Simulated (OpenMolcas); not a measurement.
# Rh³⁺ among point charges: CASSCF and CASPT2 levels and susceptibility

How does a field of 4 point charges split the states of Rh³⁺, and what χT follows?

Program: OpenMolcas 26.06. Level of theory: state-averaged CASSCF and CASPT2, spin-orbit coupling by RASSI with atomic mean-field integrals. These are calculated values, not measurements, unless marked.

## Step 1: What is computed

| Property | Result |
| --- | --- |
| Species | Rh³⁺ (rhodium, Z = 45, 42 electrons) |
| Basis | ANO-RCC-VDZP [6s5p3d1f], 43 functions |
| Scalar Hamiltonian | DKH2, point nucleus |
| Inactive shells | 1s 2s 2p 3s 3p 3d 4s 4p |
| Active space | 6 electrons in 5 orbitals (4d) |
| Some configurations of this space | 4d⁶ |
| Orbitals | optimised for each spin and parity, averaged over all roots |

The outer shells:

4d6
```
4d [↑↓][↑ ][↑ ][↑ ][↑ ]
```

The ion sits among 4 point charges of -2 e arranged as a tetrahedron (Td), 2.45 Å from the ion.

Each step is its own input file, run in one work folder so that later steps find the files of earlier ones. Labels, J, g values, rates, χT and fits are worked out afterwards by a script from the matrices that RASSI stores.

## Step 2: GATEWAY and SEWARD: basis and integrals

a.inp

```
&GATEWAY
Coord
1

Rh 0.0 0.0 0.0
Basis=ANO-RCC-VDZP
Group=NoSym
NoMove
AngMom=0.0 0.0 0.0
AMFI
XField
4 Angstrom 0
1.414508 1.414508 1.414508 -2.000000
1.414508 -1.414508 -1.414508 -2.000000
-1.414508 1.414508 -1.414508 -2.000000
-1.414508 -1.414508 1.414508 -2.000000
&SEWARD
```

The run is started by

```bash
OMP_NUM_THREADS=1 MOLCAS_MEM=1689 MOLCAS_PROJECT=a pymolcas a.inp > a.log
```

What it wrote:

```text
Basis set label: RH.ANO-RCC...6S5P3D1F.

      Electronic valence basis set:
      ------------------
      Associated Effective Charge  45.000000 au
      Associated Actual Charge     45.000000 au
      Nuclear Model: Point charge

      Shell  nPrim  nBasis  Cartesian Spherical Contaminant
         s      21       6        X
         p      18       5        X
         d      13       3                 X
         f       6       1                 X
                  Relativistic Douglas-Kroll-Hess integrals:
                    - DKH order of Hamiltonian: 2
                    - DKH order of Properties : 0
                  Atomic mean-field integrals
```

## Step 3: CASSCF: quintets, 5 roots

a.inp

```
&RASSCF
FileOrb=start.orb
Symmetry=1
Spin=5
nActEl=6 0 0
Inactive=18
Ras2=5
CIRoot=5 5 1
SDav=5
CIMx=300
Iter=120 100
PrWF=0.3
OrbListing=Nothing
MaxOrb=0
>>> COPY $Project.JobIph JOB001
```

The run is started by

```bash
OMP_NUM_THREADS=1 MOLCAS_MEM=1689 MOLCAS_PROJECT=a pymolcas a.inp > a.log
```

start.orb holds the contracted functions of the basis, ordered by shell, or the orbitals of the step before.

What it wrote, shortened:

```text
[...]
      Number of active orbitals                  5
[...]
      Spin quantum number                      2.0
[...]
      Active orbitals                            5
[...]
      Number of CSFs                             5
      Number of root(s) required                 5
[...]
      Convergence after  8 iterations
[...]
      Natural orbitals and occupation numbers for root  1
      sym 1:   1.000000   2.000000   1.000000   1.000000   1.000000
      Natural orbitals and occupation numbers for root  2
      sym 1:   1.000000   1.000000   2.000000   1.000000   1.000000
      Natural orbitals and occupation numbers for root  3
      sym 1:   2.000000   1.000000   1.000000   1.000000   1.000000
::    RASSCF root number  1 Total energy:  -4783.71533693
::    RASSCF root number  2 Total energy:  -4783.71533693
::    RASSCF root number  3 Total energy:  -4783.70868326
::    RASSCF root number  4 Total energy:  -4783.70868326
::    RASSCF root number  5 Total energy:  -4783.70868326
```

## Step 4: Reference wave functions, triplets, 45 roots

a.inp

```
&RASSCF
FileOrb=start.orb
Symmetry=1
Spin=3
nActEl=6 0 0
Inactive=18
Ras2=5
CIRoot=45 45 1
SDav=45
CIMx=300
Iter=120 100
PrWF=0.3
OrbListing=Nothing
MaxOrb=0
>>> COPY $Project.JobIph JOB002
```

The run is started by

```bash
OMP_NUM_THREADS=1 MOLCAS_MEM=1689 MOLCAS_PROJECT=a pymolcas a.inp > a.log
```

What it wrote, shortened:

```text
[...]
      Number of active orbitals                  5
[...]
      Spin quantum number                      1.0
[...]
      Active orbitals                            5
[...]
      Number of CSFs                            45
      Number of root(s) required                45
[...]
      Convergence after  7 iterations
[...]
      Natural orbitals and occupation numbers for root  1
      sym 1:   1.008789   1.735403   1.007329   0.603146   1.645333
      Natural orbitals and occupation numbers for root  2
      sym 1:   1.007364   1.731473   1.008462   0.603146   1.649555
      Natural orbitals and occupation numbers for root  3
      sym 1:   0.603146   1.650231   1.008655   1.007134   1.730833
::    RASSCF root number  1 Total energy:  -4783.62980290
::    RASSCF root number  2 Total energy:  -4783.62980290
::    RASSCF root number  3 Total energy:  -4783.62980290
[...]
::    RASSCF root number 27 Total energy:  -4783.60404905
::    RASSCF root number 28 Total energy:  -4783.59985349
::    RASSCF root number 29 Total energy:  -4783.59985349
::    RASSCF root number 30 Total energy:  -4783.59985349
```

## Step 5: Reference wave functions, singlets, 50 roots

a.inp

```
&RASSCF
FileOrb=start.orb
Symmetry=1
Spin=1
nActEl=6 0 0
Inactive=18
Ras2=5
CIRoot=50 50 1
SDav=50
CIMx=300
Iter=120 100
PrWF=0.3
OrbListing=Nothing
MaxOrb=0
>>> COPY $Project.JobIph JOB003
```

The run is started by

```bash
OMP_NUM_THREADS=1 MOLCAS_MEM=1689 MOLCAS_PROJECT=a pymolcas a.inp > a.log
```

What it wrote, shortened:

```text
[...]
      Number of active orbitals                  5
[...]
      Spin quantum number                      0.0
[...]
      Active orbitals                            5
[...]
      Number of CSFs                            50
      Number of root(s) required                50
[...]
      Convergence after  7 iterations
[...]
      Natural orbitals and occupation numbers for root  1
      sym 1:   0.751111   1.727042   1.130939   0.794829   1.596079
      Natural orbitals and occupation numbers for root  2
      sym 1:   1.033475   1.727042   0.653647   0.989757   1.596079
      Natural orbitals and occupation numbers for root  3
      sym 1:   0.638431   1.918749   1.087364   0.914398   1.441058
::    RASSCF root number  1 Total energy:  -4783.58694813
::    RASSCF root number  2 Total energy:  -4783.58694813
::    RASSCF root number  3 Total energy:  -4783.58649279
[...]
::    RASSCF root number 27 Total energy:  -4783.53971113
::    RASSCF root number 28 Total energy:  -4783.53971113
::    RASSCF root number 29 Total energy:  -4783.51824627
::    RASSCF root number 30 Total energy:  -4783.51824627
```

## Step 6: State interaction with spin-orbit coupling

a.inp

```
&RASSI
NrOfJobIphs=3 5 45 50
1 2 3 4 5
1 2 3 4 5 6 7 8 9 10 11 12 13 14 15 16 17 18 19 20 21 22 23 24 25 26 27
28 29 30 31 32 33 34 35 36 37 38 39 40 41 42 43 44 45
1 2 3 4 5 6 7 8 9 10 11 12 13 14 15 16 17 18 19 20 21 22 23 24 25 26 27
28 29 30 31 32 33 34 35 36 37 38 39 40 41 42 43 44 45 46 47 48 49 50
IphNames
JOB001
JOB002
JOB003
EJob
SpinOrbit
DIPRint=1.0
SOCoupling=1000.0
Subsets=2
Property=9
'ANGMOM' 1 'ANGMOM' 2 'ANGMOM' 3 'MLTPL  1' 1 'MLTPL  1' 2 'MLTPL  1' 3
'AMFI' 1 'AMFI' 2 'AMFI' 3
SOProperty=3
'ANGMOM' 1 'ANGMOM' 2 'ANGMOM' 3
```

What it wrote, shortened:

```text
SPIN-FREE ENERGIES:
  (Shifted by EMIN (a.u.) =      -4783.7153369255)
 SF State       Relative EMIN(au)   Rel lowest level(eV)    D:o, cm**(-1)      L_eff
     1             0.0000000000        0.0000000000              0.0000         2.0
     2             0.0000000000        0.0000000000              0.0000         2.0
     3             0.0066536629        0.1810553917           1460.3102         2.0
     4             0.0066536629        0.1810553917           1460.3102         2.0
     5             0.0066536629        0.1810553917           1460.3102         2.0
     6             0.0855340298        2.3274995232          18772.5497         4.8
     7             0.0855340298        2.3274995232          18772.5497         4.8
     8             0.0855340298        2.3274995232          18772.5497         4.8
     9             0.0876561373        2.3852450078          19238.2984         5.0
    10             0.0876561373        2.3852450078          19238.2984         5.0
[...]
Eigenvalues of complex Hamiltonian:
   -----------------------------------
  (Shifted by EMIN (a.u.) =      -4783.7153369255)
 SO State       Relative EMIN(au)   Rel lowest level(eV)    D:o, cm**(-1)     J-value
     1            -0.0063079768        0.0000000000              0.0000         3.1
     2            -0.0058864331        0.0114707900             92.5182         1.6
     3            -0.0058864331        0.0114707900             92.5182         3.7
     4            -0.0058864331        0.0114707900             92.5182         3.6
     5            -0.0055171648        0.0215190908            173.5632         3.0
     6            -0.0055171648        0.0215190908            173.5632         3.1
     7            -0.0044098298        0.0516512108            416.5951         2.9
     8            -0.0044098298        0.0516512108            416.5951         2.9
     9            -0.0044098298        0.0516512108            416.5951         3.3
    10            -0.0008885279        0.1474707175           1189.4316         2.4
    11             0.0025902261        0.2421324374           1952.9298         2.5
[...]
```

These steps: 25 s of run time, 1 thread of Arm Neoverse V1, shared host.

States without spin-orbit coupling:

```csv
state,degeneracy,E (cm-1),free-ion L (%)
5E,2,0,D (100)
5T2,3,1460,D (100)
3T1,3,18773,H (91)
3E,2,19238,H (99)
3T2,3,20025,H (94)
3T1,3,20283,H (87)
3T1,3,21789,P (58)
3A2,1,22175,F (100)
3T2,3,22650,F (91)
3T1,3,23672,F (71)
3A1,1,23778,G (100)
3E,2,24411,G (98)
3T1,3,24425,G (89)
3T2,3,25346,G (96)
1E,2,28178,I (96)
1T2,3,28278,I (91)
1A2,1,28752,I (100)
1T2,3,29492,I (69)
1A1,1,29529,I (75)
1T1,3,29569,I (80)
1T2,3,30358,G (61)
3E,2,30798,D (99)
1E,2,31291,G (96)
3T2,3,31391,D (99)
```

With spin-orbit coupling:

```csv
E (cm-1),Degeneracy,Label,2S+1
0.0,1,A1,5
92.5,3,T1,5
173.6,2,E,5
416.6,3,T2,5
1189,1,A2,5
1953,3,T2,5
2509,3,T1,5
2964,2,E,5
3403,3,T2,5
3809,3,T1,5
4077,1,A1,5
19182,1,A1,3
19198,3,T2,3
19318,3,T1,3
19607,2,E,3
19792,3,T2,3
20061,3,T1,3
20286,3,T2,3
20313,2,E,3
20370,2,E,3
20374,1,A2,3
20650,3,T2,3
20911,3,T1,3
21031,3,T1,3
```

The table of states holds 24 of 43 computed; the rest, higher up, is left out.

Powder χT (cm³ K/mol): 0.16 at 2 K, 0.41 at 5 K, 0.82 at 10 K, 1.64 at 20 K, 3.52 at 50 K, 4.54 at 100 K, 4.85 at 150 K, 5.00 at 200 K, 5.09 at 250 K, 5.14 at 300 K.

(Continued in part 2 of 2.)
